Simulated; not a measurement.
# C: under pressure

Aim: for C, put it under pressure.

Program: an electronic-structure code. Level of theory: DFT LDA, scalar-relativistic, plane waves, PAW. These are calculated values, not measurements.

1 further run of the same task is left out (set aside as unsound or not needed).

## Step 1: The structure to begin with

The structure is orthorhombic, space group Fmmm (No. 69). The conventional cell has a = 2.446 Å, b = 4.233 Å, c = 6.723 Å, α = 90.00°, β = 90.00°, γ = 90.00°. C (site symmetry m2m) has 3 C at 1.41 Å as nearest neighbours.

Structure file:

```cif
data_structure
_symmetry_space_group_name_H-M 'P 1'
_symmetry_Int_Tables_number 1
_cell_length_a 2.4445
_cell_length_b 2.4445
_cell_length_c 6.7225
_cell_angle_alpha 90.000
_cell_angle_beta 90.000
_cell_angle_gamma 119.971
_cell_volume 34.80
loop_
_atom_site_label
_atom_site_type_symbol
_atom_site_fract_x
_atom_site_fract_y
_atom_site_fract_z
_atom_site_occupancy
C1 C 0.08331 0.91669 0.75000 1
C2 C 0.58331 0.41669 0.25000 1
C3 C 0.91669 0.08331 0.25000 1
C4 C 0.41669 0.58331 0.75000 1
```

It goes back to an entry of the Materials Project, which need not be the stable form.

It is the result of an earlier relaxation at this level (volume 8.70 Å³/atom; gap on the mesh: none (metal)).

## Step 2: The cell under 2 GPa

At a set pressure the run lowers the enthalpy E + PV, so the energy alone may rise along the way.

Input file input.yaml:

```yaml
crystal:
  lattice:
    - [1.2228066819, -2.1167318658, 0.0]
    - [1.2228066819, 2.1167318658, 0.0]
    - [0.0, 0.0, 6.7225117217]
  atoms:
    - { symbol: C, position: [0.0833124673, 0.9166875327, 0.75] }
    - { symbol: C, position: [0.5833124673, 0.4166875327, 0.25] }
    - { symbol: C, position: [0.9166875327, 0.0833124673, 0.25] }
    - { symbol: C, position: [0.4166875327, 0.5833124673, 0.75] }
basis:
  ecutwfc: 420
kpoints:
  mp_grid: { grid: [18, 18, 6] }
hamiltonian:
  xc: lda
scf:
  occupations: { method: fermi_dirac, width: 0.15 }
output:
  forces: true
  stress: true
  eigenvalues: true
relax:
  adjacent_minimum: "off"
  f_tol: 0.001
  max_steps: 60
  cell: { stress_tol: 0.02, p_target: 2.0 }
```

Run with:

```console
> dft run input.yaml --threads 1 --pin off --max-ram 3072MiB --backend cpu --events-out ev --progress --plain --runs-dir out
```

The program printed:

```text
Warning: RAYON_NUM_THREADS=1 ignored (pool sized by the plan → 1); use --threads N
Engine: dft, aarch64-unknown-linux-gnu
Pseudopotentials: kind: paw
Pseudopotential: C, paw, valence charge 4, recommended cutoff 420 eV (normal), C.paw
Functional definition: SPW92
  exchange = slater_x
  correlation = pw_c
Crystal: 4 atoms, lattice volume = 34.800 Å³
Basis set: ecut = 420 eV, 653 PW (Γ)
Bands: 12, of which v1, the nominal top of the filled ones, is band 8 counted from 1 (7 counted from 0)
Symmetry: 16 space group operations
Space group: Fmmm (ITA 69), of the structure as read, at distance tolerance 3.3e-5 Å
k-points: 364 of 1944
Non-local potential: C, projectors of the file, l = 0: 2, l = 1: 2, l = 2: 1
PAW form: soft (Blöchl's): semilocal exchange-correlation on the pseudo side does not see the compensation charge
PAW frozen core: C, regenerated for the run's functional, and the local potential with it (the file was generated under x = pbe(κ = 0.804, μ = 0.2195149727645171), c = pbe(β = 0.06672455060314922))
PAW one-centre angular grid: C, 110 points (default); XC on 64 Gauss nodes
Initial density: superposition of atomic densities (neutral atoms: chi_scale 0, normalization atom), corrected by the library's trained network
Initial wavefunctions: pseudopotential atomic-orbital guess
Functional: x = slater, c = lda
SCF iter   1: F=—  HF=-971.929931 eV  |F-HF|=—  |Δ(HF+E_count)|=         —  Δρ=5.87e-3  dr2=3.96e-3  ethr=1.77e-3  ⟨swp⟩=4.9  Hψ=23290  notcnv=0
preconditioner: auto → none  [metal: Δε(μ)=0.107 eV  Ē_g=15.728 eV  σ=0.150 eV  W_gap=0.17  n_scr=4 (ndim 8)  ℏωp=25.2 eV  f_vac=0.006  D(μ)=0.07/eV (n_scr^D=0)  sad-step TF]
SCF iter   2: F=—  HF=-971.929627 eV  |F-HF|=—  |Δ(HF+E_count)|=   3.04e-4  Δρ=3.30e-3  dr2=1.48e-3  ethr=2.48e-5  ⟨swp⟩=1.4  Hψ=7806  notcnv=0
SCF iter   3: F=—  HF=-971.929371 eV  |F-HF|=—  |Δ(HF+E_count)|=   2.56e-4  Δρ=1.73e-4  dr2=5.23e-6  ethr=9.27e-6  ⟨swp⟩=1.0  Hψ=4369  notcnv=0
SCF iter   4: F=—  HF=-971.929375 eV  |F-HF|=—  |Δ(HF+E_count)|=   4.04e-6  Δρ=3.36e-5  dr2=1.57e-7  ethr=3.27e-8  ⟨swp⟩=2.2  Hψ=7007  notcnv=0
iter 5 did not close the SCF: its close was put off for the readings that it lacked (scf_convergence_deferred on its scf_iter line)
SCF iter   5: F=-971.929376 eV  HF=-971.929376 eV  |F-HF|=5.24e-10  |Δ(HF+E_count)|=   2.29e-7  Δρ=2.37e-6  dr2=1.03e-9  ethr=9.82e-10  ⟨swp⟩=2.2  Hψ=6560  notcnv=0
SCF iter   6: F=-971.929376 eV  HF=-971.929376 eV  |F-HF|=9.46e-11  |Δ(HF+E_count)|=  1.32e-10  Δρ=6.05e-7  dr2=1.29e-10  ethr=6.44e-12  ⟨swp⟩=1.7  Hψ=14009  notcnv=0
the search or the solves at the SCF's close seem to have found levels that the self-consistency loop had missed (the run counts 1). By its estimate they hold under 1e-12 electrons; where the run keeps them, the occupations were computed again with them
SCF 1 converged in 6 iterations: F = -971.929376 eV  dr2 = 1.29e-10
relax step   1: F+E_penalty+E_count = -971.92937563 eV  Δ(F+E_penalty+E_count) = +0.000e0 eV  max|allowed force component| = 1.482e-4 eV/Å  Δτ_max = 0.0000 Å  P = -0.002 GPa  Ω = 34.800 Å³  (6 SCF iters, dr2 threshold 1.00e-7 eV, accepted)
Crystal: 4 atoms, lattice volume = 33.316 Å³
Basis set: ecut = 420 eV, 639 PW (Γ)
Initial density: handed on by an earlier stage of this run
Initial wavefunctions: those handed on with the density
iter 1 solved again at ethr=1.12e-4 eV; its pass at ethr=3.10e-3 eV (dr2=1.80e-2 eV) is discarded
SCF iter   1: F=—  HF=-971.936501 eV  |F-HF|=—  |Δ(HF+E_count)|=         —  Δρ=6.71e-3  dr2=1.94e-2  ethr=1.12e-4  ⟨swp⟩=1.5  Hψ=35456  notcnv=0
preconditioner: auto → none  [metal: Δε(μ)=0.130 eV  Ē_g=15.885 eV  σ=0.150 eV  W_gap=0.21  n_scr=4 (ndim 8)  ℏωp=25.7 eV  f_vac=0.000  D(μ)=0.07/eV (n_scr^D=0)]
SCF iter   2: F=—  HF=-971.928737 eV  |F-HF|=—  |Δ(HF+E_count)|=   7.76e-3  Δρ=2.28e-3  dr2=1.82e-3  ethr=1.12e-4  ⟨swp⟩=2.9  Hψ=7303  notcnv=0
SCF iter   3: F=—  HF=-971.928110 eV  |F-HF|=—  |Δ(HF+E_count)|=   6.27e-4  Δρ=4.59e-4  dr2=2.27e-5  ethr=1.14e-5  ⟨swp⟩=2.3  Hψ=7169  notcnv=0
SCF iter   4: F=—  HF=-971.928116 eV  |F-HF|=—  |Δ(HF+E_count)|=   5.92e-6  Δρ=1.17e-5  dr2=1.88e-8  ethr=1.42e-7  ⟨swp⟩=2.0  Hψ=5898  notcnv=0
iter 5 did not close the SCF: its close was put off for the readings that it lacked (scf_convergence_deferred on its scf_iter line)
SCF iter   5: F=-971.928116 eV  HF=-971.928116 eV  |F-HF|=5.34e-12  |Δ(HF+E_count)|=   3.73e-9  Δρ=2.05e-6  dr2=3.29e-10  ethr=1.17e-10  ⟨swp⟩=2.4  Hψ=7792  notcnv=0
SCF iter   6: F=-971.928116 eV  HF=-971.928116 eV  |F-HF|=3.98e-12  |Δ(HF+E_count)|=  2.23e-11  Δρ=2.07e-7  dr2=6.78e-12  ethr=2.06e-12  ⟨swp⟩=1.4  Hψ=15252  notcnv=0
the search or the solves at the SCF's close seem to have found levels that the self-consistency loop had missed (the run counts 2). By its estimate they hold under 1e-12 electrons; where the run keeps them, the occupations were computed again with them
SCF 2 converged in 6 iterations: F = -971.928116 eV  dr2 = 6.78e-12
relax step   2: F+E_penalty+E_count = -971.92811617 eV  Δ(F+E_penalty+E_count) = +1.259e-3 eV  max|allowed force component| = 1.732e-3 eV/Å  Δτ_max = 0.0000 Å  P = +1.623 GPa  Ω = 33.316 Å³  energy of the carried Pulay correction = +7.522e-3 eV  (6 SCF iters, dr2 threshold 4.00e-7 eV, accepted)
Crystal: 4 atoms, lattice volume = 33.312 Å³
iter 1 solved again at ethr=4.73e-8 eV; its pass at ethr=3.10e-3 eV (dr2=7.57e-6 eV) is discarded
SCF iter   1: F=—  HF=-971.928127 eV  |F-HF|=—  |Δ(HF+E_count)|=         —  Δρ=2.03e-4  dr2=9.56e-6  ethr=4.73e-8  ⟨swp⟩=2.5  Hψ=33031  notcnv=0
preconditioner: auto → none  [metal: Δε(μ)=0.129 eV  Ē_g=15.844 eV  σ=0.150 eV  W_gap=0.21  n_scr=4 (ndim 8)  ℏωp=25.7 eV  f_vac=0.000  D(μ)=0.07/eV (n_scr^D=0)]
SCF iter   2: F=—  HF=-971.928124 eV  |F-HF|=—  |Δ(HF+E_count)|=   3.63e-6  Δρ=7.49e-5  dr2=9.37e-7  ethr=4.73e-8  ⟨swp⟩=2.4  Hψ=7307  notcnv=0
iter 3 did not close the SCF: its close was put off for the readings that it lacked (scf_convergence_deferred on its scf_iter line)
SCF iter   3: F=-971.928123 eV  HF=-971.928123 eV  |F-HF|=3.10e-9  |Δ(HF+E_count)|=   2.77e-7  Δρ=1.14e-5  dr2=1.11e-8  ethr=5.86e-9  ⟨swp⟩=2.3  Hψ=7354  notcnv=0
iter 4 did not close the SCF: its close was put off for the readings that it lacked (scf_convergence_deferred on its scf_iter line)
SCF iter   4: F=-971.928123 eV  HF=-971.928123 eV  |F-HF|=6.03e-12  |Δ(HF+E_count)|=   3.11e-9  Δρ=3.24e-7  dr2=8.65e-12  ethr=6.94e-11  ⟨swp⟩=2.2  Hψ=6062  notcnv=0
iter 5 did not close the SCF: its close was put off for the readings that it lacked (scf_convergence_deferred on its scf_iter line)
SCF iter   5: F=-971.928123 eV  HF=-971.928123 eV  |F-HF|=0.00e0  |Δ(HF+E_count)|=  1.21e-11  Δρ=6.94e-8  dr2=4.93e-13  ethr=1.00e-12  ⟨swp⟩=1.9  Hψ=5483  notcnv=0
iter 6 did not close the SCF: its close was put off for the readings that it lacked (scf_convergence_deferred on its scf_iter line)
SCF iter   6: F=-971.928123 eV  HF=-971.928123 eV  |F-HF|=2.27e-13  |Δ(HF+E_count)|=  1.14e-13  Δρ=6.22e-9  dr2=7.55e-15  ethr=1.00e-12  ⟨swp⟩=1.0  Hψ=4368  notcnv=0
SCF iter   7: F=-971.928123 eV  HF=-971.928123 eV  |F-HF|=4.55e-13  |Δ(HF+E_count)|=  3.41e-13  Δρ=1.45e-9  dr2=4.01e-16  ethr=1.00e-12  ⟨swp⟩=1.0  Hψ=10206  notcnv=0
SCF 3 converged in 7 iterations: F = -971.928123 eV  dr2 = 4.01e-16
relax step   3: F+E_penalty+E_count = -971.92812346 eV  Δ(F+E_penalty+E_count) = -7.288e-6 eV  max|allowed force component| = 1.061e-3 eV/Å  Δτ_max = 0.0000 Å  P = +1.927 GPa  Ω = 33.312 Å³  energy of the carried Pulay correction = +7.521e-3 eV  (7 SCF iters, dr2 threshold 4.00e-7 eV, accepted)
[... 15 lines left out ...]
relax step   4: F+E_penalty+E_count = -971.92807203 eV  Δ(F+E_penalty+E_count) = +5.143e-5 eV  max|allowed force component| = 4.045e-4 eV/Å  Δτ_max = 0.0000 Å  P = +2.001 GPa  Ω = 33.305 Å³  energy of the carried Pulay correction = +7.550e-3 eV  (7 SCF iters, dr2 threshold 4.57e-8 eV, accepted)
[... 11 lines left out ...]
relax step   5: F+E_penalty+E_count = -971.92263071 eV  Δ(F+E_penalty+E_count) = +5.441e-3 eV  max|allowed force component| = 2.500e-4 eV/Å  Δτ_max = 0.0000 Å  P = +1.761 GPa  Ω = 33.305 Å³  stress off target by 4.30e-1 GPa  SCF on the basis re-selected at this cell (its energy is not comparable with the rows above)  (6 SCF iters)
[... 13 lines left out ...]
relax step   6: F+E_penalty+E_count = -971.92122708 eV  Δ(F+E_penalty+E_count) = +1.404e-3 eV  max|allowed force component| = 8.452e-5 eV/Å  Δτ_max = 0.0000 Å  P = +1.987 GPa  Ω = 33.072 Å³  energy of the carried Pulay correction = +1.193e-3 eV  (6 SCF iters, dr2 threshold 4.00e-7 eV, accepted)
[... 15 lines left out ...]
relax step   7: F+E_penalty+E_count = -971.92007041 eV  Δ(F+E_penalty+E_count) = +1.157e-3 eV  max|allowed force component| = 6.733e-5 eV/Å  Δτ_max = 0.0000 Å  P = +1.959 GPa  Ω = 33.072 Å³  stress off target by 8.17e-2 GPa  SCF on the basis re-selected at this cell (its energy is not comparable with the rows above)  (8 SCF iters)
[... 17 lines left out ...]
relax step   8: F+E_penalty+E_count = -971.91979723 eV  Δ(F+E_penalty+E_count) = +2.732e-4 eV  max|allowed force component| = 2.891e-5 eV/Å  Δτ_max = 0.0000 Å  P = +1.995 GPa  Ω = 33.033 Å³  energy of the carried Pulay correction = +2.015e-4 eV  (8 SCF iters, dr2 threshold 1.67e-8 eV, accepted)
iter 1 solved again at ethr=1.20e-7 eV; its pass at ethr=3.10e-3 eV (dr2=1.92e-5 eV) is discarded
SCF iter   1: F=—  HF=-971.919611 eV  |F-HF|=—  |Δ(HF+E_count)|=         —  Δρ=9.70e-6  dr2=4.57e-9  ethr=1.20e-7  ⟨swp⟩=3.8  Hψ=36536  notcnv=0
eigensolver tolerance schedule: the retry pair's looser diagonalisation over-reported the residual by 4210.53 of it (diagonalisation noise at 0.20 of the residual, at the tolerance the schedule requests for it); recorded, not acted on — ethr = c·dr2/N_el stays at c = 1.0e-1
preconditioner: auto → none  [metal: Δε(μ)=0.134 eV  Ē_g=15.864 eV  σ=0.150 eV  W_gap=0.22  n_scr=4 (ndim 8)  ℏωp=25.8 eV  f_vac=0.000  D(μ)=0.07/eV (n_scr^D=0)]
SCF iter   2: F=—  HF=-971.919611 eV  |F-HF|=—  |Δ(HF+E_count)|=   1.36e-7  Δρ=4.80e-6  dr2=9.15e-10  ethr=2.85e-11  ⟨swp⟩=2.7  Hψ=8242  notcnv=0
SCF iter   3: F=—  HF=-971.919611 eV  |F-HF|=—  |Δ(HF+E_count)|=   1.37e-9  Δρ=5.52e-7  dr2=1.59e-11  ethr=5.72e-12  ⟨swp⟩=1.1  Hψ=4483  notcnv=0
iter 4 did not close the SCF: its close was put off for the readings that it lacked (scf_convergence_deferred on its scf_iter line)
SCF iter   4: F=-971.919611 eV  HF=-971.919611 eV  |F-HF|=2.27e-13  |Δ(HF+E_count)|=  2.18e-11  Δρ=4.38e-8  dr2=2.69e-13  ethr=1.00e-12  ⟨swp⟩=1.1  Hψ=4501  notcnv=0
iter 5 did not close the SCF: its close was put off for the readings that it lacked (scf_convergence_deferred on its scf_iter line)
SCF iter   5: F=-971.919611 eV  HF=-971.919611 eV  |F-HF|=1.14e-13  |Δ(HF+E_count)|=  4.55e-13  Δρ=1.70e-8  dr2=7.71e-14  ethr=1.00e-12  ⟨swp⟩=1.0  Hψ=4368  notcnv=0
iter 6 did not close the SCF: its close was put off for the readings that it lacked (scf_convergence_deferred on its scf_iter line)
SCF iter   6: F=-971.919611 eV  HF=-971.919611 eV  |F-HF|=2.27e-13  |Δ(HF+E_count)|=    0.00e0  Δρ=7.62e-9  dr2=1.86e-14  ethr=1.00e-12  ⟨swp⟩=1.0  Hψ=4368  notcnv=0
iter 7 did not close the SCF: its close was put off for the readings that it lacked (scf_convergence_deferred on its scf_iter line)
SCF iter   7: F=-971.919611 eV  HF=-971.919611 eV  |F-HF|=4.55e-13  |Δ(HF+E_count)|=    0.00e0  Δρ=4.39e-9  dr2=3.30e-15  ethr=1.00e-12  ⟨swp⟩=1.0  Hψ=4368  notcnv=0
SCF iter   8: F=-971.919611 eV  HF=-971.919611 eV  |F-HF|=5.68e-13  |Δ(HF+E_count)|=  4.55e-13  Δρ=1.26e-9  dr2=2.43e-16  ethr=1.00e-12  ⟨swp⟩=2.3  Hψ=12924  notcnv=0
SCF 9 converged in 8 iterations: F = -971.919611 eV  dr2 = 2.43e-16
relax step   9: F+E_penalty+E_count = -971.91961115 eV  Δ(F+E_penalty+E_count) = +1.861e-4 eV  max|allowed force component| = 2.118e-5 eV/Å  Δτ_max = 0.0000 Å  P = +1.993 GPa  Ω = 33.033 Å³  stress off target by 1.93e-2 GPa  SCF on the basis re-selected at this cell (its energy is not comparable with the rows above)  (8 SCF iters)
basis re-selected at this cell: Δ(F+E_penalty+E_count) = +1.861e-4 eV, ΔP = -0.002 GPa vs the last step (what re-selecting the basis moved, of the pressure what is left beyond the Pulay correction that the steps carried, after the strain that the cell walked since its last selection, with what the two solves' SCF thresholds leave and, on support functions, any second-order correction that the steps lacked; it is no measure of the basis error at this ecutwfc). This SCF's stress stands 1.93e-2 GPa from its target on what of the cell is left free (relax.cell.stress_tol is 2.00e-2 GPa) and its largest allowed force component is 2.12e-5 eV/Å (relax.f_tol is 1.00e-3 eV/Å): within both
SCF converged after 8 iterations
Free energy (F): -971.919611 eV
Harris-Foulkes:  -971.919611 eV  (|F-HF|=5.68e-13)
Internal energy: -971.913810 eV  (E = F + TS)
E sigma→0 (E₀):  -971.916710 eV
Entropy (-TS):   -0.005802 eV (-1.450 meV/atom)
Fermi energy:    7.492096 eV
--- Per-component energies (eV) ---
  E_band       = -26.916477
  E_kinetic    = 366.991753
  E_local      = -573.812932  (includes V_loc(G=0)·N_el)
  E_nonlocal   = 114.475189
  E_hartree    = 167.020415
  E_xc         = -191.008489
  E_vxc        = -237.520048  (∫ρ·V_xc dr)
  E_paw        = -367.924079  (= ΣΔE_a)
  E_vpaw       = -31.091310  (= ΣTr[D̂ρ^β])
  E_aug_tail   = 0.000040  (compensation charges beyond the density's cutoff)
  E_ewald      = -487.907038
  E_core_change = 0.251330  (= ΣΔE_core)
  E_smearing   = -0.005802  (= −TS)
  E_closure    = 0.000000  (closes the sum)
  Σ components = -971.919611   (vs F -971.919611, Δ=0.00e0)
--- Forces (eV/Å), atoms counted from 1 ---
  atom   1  C      0.00000000     0.00002118    -0.00000000
  atom   2  C      0.00000000     0.00002118    -0.00000000
  atom   3  C     -0.00000000    -0.00002118     0.00000000
  atom   4  C     -0.00000000    -0.00002118     0.00000000
  max |Σ_I F_I| component: 1.67e-16 eV/Å
--- Stress (GPa, compression-positive) ---
        1.999522      -0.000000      -0.000000
       -0.000000       1.999796       0.000000
       -0.000000       0.000000       1.980743
  P = ⅓ Tr σ = 1.9934 GPa (19.934 kbar)
--- Band table (eV; the first three rows and the last of 364) ---
  k-point 0: bands = ["-12.2676", "-11.8180", "-1.5418", "1.0140", "4.4573", "4.4859", "4.5054", "4.5136", "11.7091", "15.9037", "15.9650", "16.0157"]
  k-point 1: bands = ["-12.2400", "-11.8510", "-1.3992", "0.7975", "4.4617", "4.4883", "4.5046", "4.5107", "12.1123", "15.9144", "15.9705", "16.0121"]
  k-point 2: bands = ["-12.1631", "-11.9389", "-0.9957", "0.2548", "4.4717", "4.4917", "4.5001", "4.5009", "13.2088", "15.9426", "15.9786", "16.0022"]
  k-point 363: bands = ["-6.6290", "-6.6290", "-5.8496", "-5.8496", "0.9985", "0.9985", "5.0422", "5.0422", "9.0605", "9.0605", "15.2172", "15.2172"]
--- Relaxed structure (6 steps of the walk, 6 accepted, 3 SCFs on fresh bases) ---
  F+E_penalty+E_count = -971.91961115 eV   max|allowed force component| = 2.118e-5 eV/Å   (the final SCF, on the basis selected at the relaxed cell)
  cell:  # Å, volume = 33.0330 Å³
    - [1.2210957929726693, -2.1129241858105106, -3.0134536393024724e-33]
    - [1.2210957929726693, 2.1129241858105106, -4.3869808903586354e-33]
    - [-1.8756147069258734e-32, -2.1810870792105968e-33, 6.4015347116901395]
  atoms:
    - { symbol: C, position: [0.08330548090332779, 0.9166945190966721, 0.75] }
    - { symbol: C, position: [0.5833054809033277, 0.41669451909667216, 0.25] }
    - { symbol: C, position: [0.9166945190966721, 0.08330548090332779, 0.25] }
    - { symbol: C, position: [0.41669451909667216, 0.5833054809033277, 0.75] }
```

It took 87 s on 1 thread of Arm Neoverse V1, shared host; peak memory 0.41 GiB.

Relaxation path:

| step | energy from step 1 (eV/cell) | largest force component (eV/Å) | pressure (GPa) | volume (Å³) |
| --- | --- | --- | --- | --- |
| 1 | 0.0000 | 0.0001 | 0.00 | 34.80 |
| 2 | 0.0013 | 0.0017 | 1.62 | 33.32 |
| 3 | 0.0013 | 0.0011 | 1.93 | 33.31 |
| 4 | 0.0013 | 0.0004 | 2.00 | 33.31 |
| 5 | 0.0067 | 0.0003 | 1.76 | 33.31 |
| 6 | 0.0081 | 0.0001 | 1.99 | 33.07 |
| 7 | 0.0093 | 0.0001 | 1.96 | 33.07 |
| 8 | 0.0096 | 0.0000 | 2.00 | 33.03 |
| 9 | 0.0098 | 0.0000 | 1.99 | 33.03 |

Step 1 is the start. Steps 5, 7, 9 each repeat the geometry before them on a plane-wave basis chosen anew, so the energy can jump there without any move.

Lengths and angles in the start's conventional setting:

«Before» is this run's own start.

|  | before | after | change |
| --- | --- | --- | --- |
| a (Å) | 2.446 | 2.442 | -0.1 % |
| b (Å) | 4.233 | 4.226 | -0.2 % |
| c (Å) | 6.723 | 6.402 | -4.8 % |
| volume (Å³/atom) | 8.70 | 8.26 | -5.1 % |
| shortest distance (Å) | 1.411 | 1.409 | -0.2 % |
| space group (0.01 Å) | Fmmm | Fmmm | same |

Forces and stress were held to the start's 16 operations: a distortion of lower symmetry was not tested.

[end of part 1 of 4]
